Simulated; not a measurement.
# Lu3Al (Pm-3m): relaxations under a series of pressures

How does Lu3Al (Pm-3m) give way under pressure? The task is relaxations under a series of pressures, for Lu3Al (Pm-3m).

Computed with an electronic-structure code, driven from Python. Level of theory: DFT PBEsol, plane waves, PAW.

## (1) Starting point

It takes space group Pm-3m (No. 221, cubic). The conventional cell has a = 4.627 Å, b = 4.627 Å, c = 4.627 Å, α = 90.00°, β = 90.00°, γ = 90.00°. Lu (site symmetry 4/mmm) has 8 Lu at 3.27 Å and 4 Al at 3.27 Å in its first shell of neighbours. Al (site symmetry m-3m) has 12 Lu at 3.27 Å in its first shell of neighbours.

The script holds or builds the structure itself.

## (2) Script

Contents of compress_lu3al.py:

```python
"""Cell of Lu3Al under pressure."""

import warnings

import dft as az
from ase import Atoms
import numpy as np
import pandas as pd

K_DENSITY = 3.4
FILLING = "fermi_dirac"

def edges_and_angles(cell):
    cell = np.asarray(cell)
    a, b, c = np.linalg.norm(cell, axis=1)
    cosines = cell[1] @ cell[2] / (b * c), cell[0] @ cell[2] / (a * c), cell[0] @ cell[1] / (a * b)
    return (a, b, c, *np.degrees(np.arccos(cosines)))

warnings.simplefilter("ignore", az.DeckWarning)

atoms = Atoms(
    ["Lu", "Lu", "Lu", "Al"],
    scaled_positions=[
        (0.0, 0.5, 0.5),
        (0.5, 0.0, 0.5),
        (0.5, 0.5, 0.0),
        (0.0, 0.0, 0.0),
    ],
    cell=[
        (4.62655, 0.0, 0.0),
        (0.0, 4.62655, 0.0),
        (0.0, 0.0, 4.62655),
    ],
    pbc=True,
)
xtal = az.Crystal.from_ase(atoms)

setup = xtal.calculation()
setup = setup.functional(az.Functional.PBESOL)
setup = setup.pseudopotentials("paw")
setup = setup.kpoints(density=K_DENSITY)
setup = setup.occupations(FILLING)

# H = F + PV, with 1 GPa A^3 = 1/160.21766 eV
rows = []
for pressure in [0, 5, 10, 20]:
    result = setup.relax(cell=True, pressure=pressure).run()
    cell = result.lattice.cell_ang
    n_atoms = len(result.lattice.sites)
    volume = abs(np.linalg.det(cell)) / n_atoms
    enthalpy = result.report["free_energy_ev"] / n_atoms + pressure * volume / 160.21766
    rows.append((pressure, volume, enthalpy, *edges_and_angles(cell)))
    print(f"{pressure} GPa done: {volume:.4f} A^3/atom")

table = pd.DataFrame(rows, columns=["P_GPa", "V_A3_atom", "H_eV_atom", "a", "b", "c", "alpha", "beta", "gamma"])
print(table.round(4).to_string(index=False))
p, v = np.array([row[0] for row in rows], float), np.array([row[1] for row in rows])
print("mean bulk modulus between rows (GPa):", np.round(-np.diff(p) / np.diff(np.log(v)), 1))
```

## (3) The input behind the calls

The package turns the script's settings into the engine's input (first run):

```yaml
crystal:
  lattice:
    - [4.62655, 0.0, 0.0]
    - [0.0, 4.62655, 0.0]
    - [0.0, 0.0, 4.62655]
  atoms:
    - { symbol: Lu, position: [0.0, 0.5, 0.5] }
    - { symbol: Lu, position: [0.5, 0.0, 0.5] }
    - { symbol: Lu, position: [0.5, 0.5, 0.0] }
    - { symbol: Al, position: [0.0, 0.0, 0.0] }
kpoints:
  mp_grid:
    kspacing: 0.29411764705882354
hamiltonian:
  xc: pbesol
  pseudopotentials:
    kind: paw
scf:
  occupations:
    method: fermi_dirac
relax:
  cell:
    p_target: 0.0
```

## (4) Launch

Command:

```console
python compress_lu3al.py
```

Log:

```text
0 GPa done: 23.8584 A^3/atom
5 GPa done: 22.1705 A^3/atom
10 GPa done: 20.8913 A^3/atom
20 GPa done: 19.0263 A^3/atom
 P_GPa  V_A3_atom   H_eV_atom      a      b      c  alpha  beta  gamma
     0    23.8584 -11089.9641 4.5698 4.5698 4.5698   90.0  90.0   90.0
     5    22.1705 -11089.2475 4.4594 4.4594 4.4594   90.0  90.0   90.0
    10    20.8913 -11088.5767 4.3720 4.3720 4.3720   90.0  90.0   90.0
    20    19.0263 -11087.3350 4.2378 4.2378 4.2378   90.0  90.0   90.0
mean bulk modulus between rows (GPa): [ 68.1  84.1 106.9]
```

It took 71 s on 1 thread of Arm Neoverse V2, shared host; peak memory 0.49 GiB.

## (5) The engine's runs

The 4 runs, in the order started:

```csv
run,pressure asked (GPa),energy from run 1 (meV/atom),final volume (Å³/atom),pressure (GPa),SCF cycles in all,CPU time (s)
1,0,0.00,23.86,0.00,38,17
2,5,24.70,22.17,4.96,34,14
3,10,83.40,20.89,9.96,35,15
4,20,254.03,19.03,20.00,53,23
```

Energies are free energies F = E - TS of the smeared occupations. 

## (6) How the relaxation of run 1 went

Relaxation path:

```
step  energy from step 1 (eV/cell)  largest force component (eV/Å)  pressure (GPa)  volume (Å³)
   1                        0.0000                          0.0000           -2.06        99.03
   2                       -0.0212                          0.0000            0.91        94.04
   3                       -0.0247                          0.0000           -0.04        95.51
   4                       -0.0237                          0.0000           -0.05        95.51
   5                       -0.0238                          0.0000            0.00        95.43
   6                       -0.0237                          0.0000            0.00        95.43
```

Step 1 is the start. Steps 4, 6 each repeat the geometry before them on a plane-wave basis chosen anew, so the energy can jump there without any move.

«Before» is this run's own start.

|  | before | after | change |
| --- | --- | --- | --- |
| a (Å) | 4.627 | 4.570 | -1.2 % |
| b (Å) | 4.627 | 4.570 | -1.2 % |
| c (Å) | 4.627 | 4.570 | -1.2 % |
| volume (Å³/atom) | 24.76 | 23.86 | -3.6 % |
| shortest distance (Å) | 3.271 | 3.231 | -1.2 % |
| space group (0.01 Å) | Pm-3m | Pm-3m | same |

Forces and stress were held to the start's 48 operations: a distortion of lower symmetry was not tested.

## (7) Path of the relaxation of run 4

Relaxation path:

| step | E - E(step 1) (eV/cell) | largest force component (eV/Å) | pressure (GPa) | volume (Å³) |
| --- | --- | --- | --- | --- |
| 1 | 0.0000 | 0.0000 | -2.06 | 99.03 |
| 2 | 0.2124 | 0.0000 | 8.21 | 85.24 |
| 3 | 1.3419 | 0.0000 | 24.48 | 73.55 |
| 4 | 0.9476 | 0.0000 | 19.51 | 76.44 |
| 5 | 0.9840 | 0.0000 | 19.98 | 76.14 |
| 6 | 0.9877 | 0.0000 | 19.94 | 76.14 |
| 7 | 0.9923 | 0.0000 | 20.00 | 76.11 |
| 8 | 0.9924 | 0.0000 | 20.00 | 76.11 |

Step 1 is the start. Steps 6, 8 each repeat the geometry before them on a plane-wave basis chosen anew, so the energy can jump there without any move.

«Before» is this run's own start.

|  | before | after | change |
| --- | --- | --- | --- |
| a (Å) | 4.627 | 4.238 | -8.4 % |
| b (Å) | 4.627 | 4.238 | -8.4 % |
| c (Å) | 4.627 | 4.238 | -8.4 % |
| volume (Å³/atom) | 24.76 | 19.03 | -23.2 % |
| shortest distance (Å) | 3.271 | 2.997 | -8.4 % |
| space group (0.01 Å) | Pm-3m | Pm-3m | same |

The run keeps the 48 symmetry operations of the start, so it could not have lowered the symmetry.

Under a set pressure the enthalpy E + pV is minimised, so E itself may rise.

## (8) Results

| quantity | value |
| --- | --- |
| bulk modulus between neighbouring pressures | 68.1 to 106.9 GPa |
| runs compared | 4 |
| range of energy | 254.03 meV/atom |

What this shows: The crystal stiffens as it is compressed. The volume falls from 23.86 Å³ an atom at 0 GPa to 19.03 at 20 GPa, by 20.3 %. Between 0 and 5 GPa, -V dP/dV is about 68 GPa, a mean over that step. In run 1, over 3 moves the cell shrank by 3.6 % in volume, and the space group stayed Pm-3m. In run 4, over 5 moves the cell shrank by 23.2 % in volume under the 20 GPa asked, and the space group stayed Pm-3m. Caveats:
- At a fixed pressure a relaxation lowers the enthalpy F + PV, while F alone can rise.
- For a metal this k-point mesh is coarse: on a finer one energies can move by several to tens of meV an atom and pressures by half a GPa or more, differences at one mesh by less.
- The structure comes from a database of computed cells and needn't be a stable or known phase.
- Symmetry holds the cell in this phase, so another phase that may be stable under pressure is not reached.
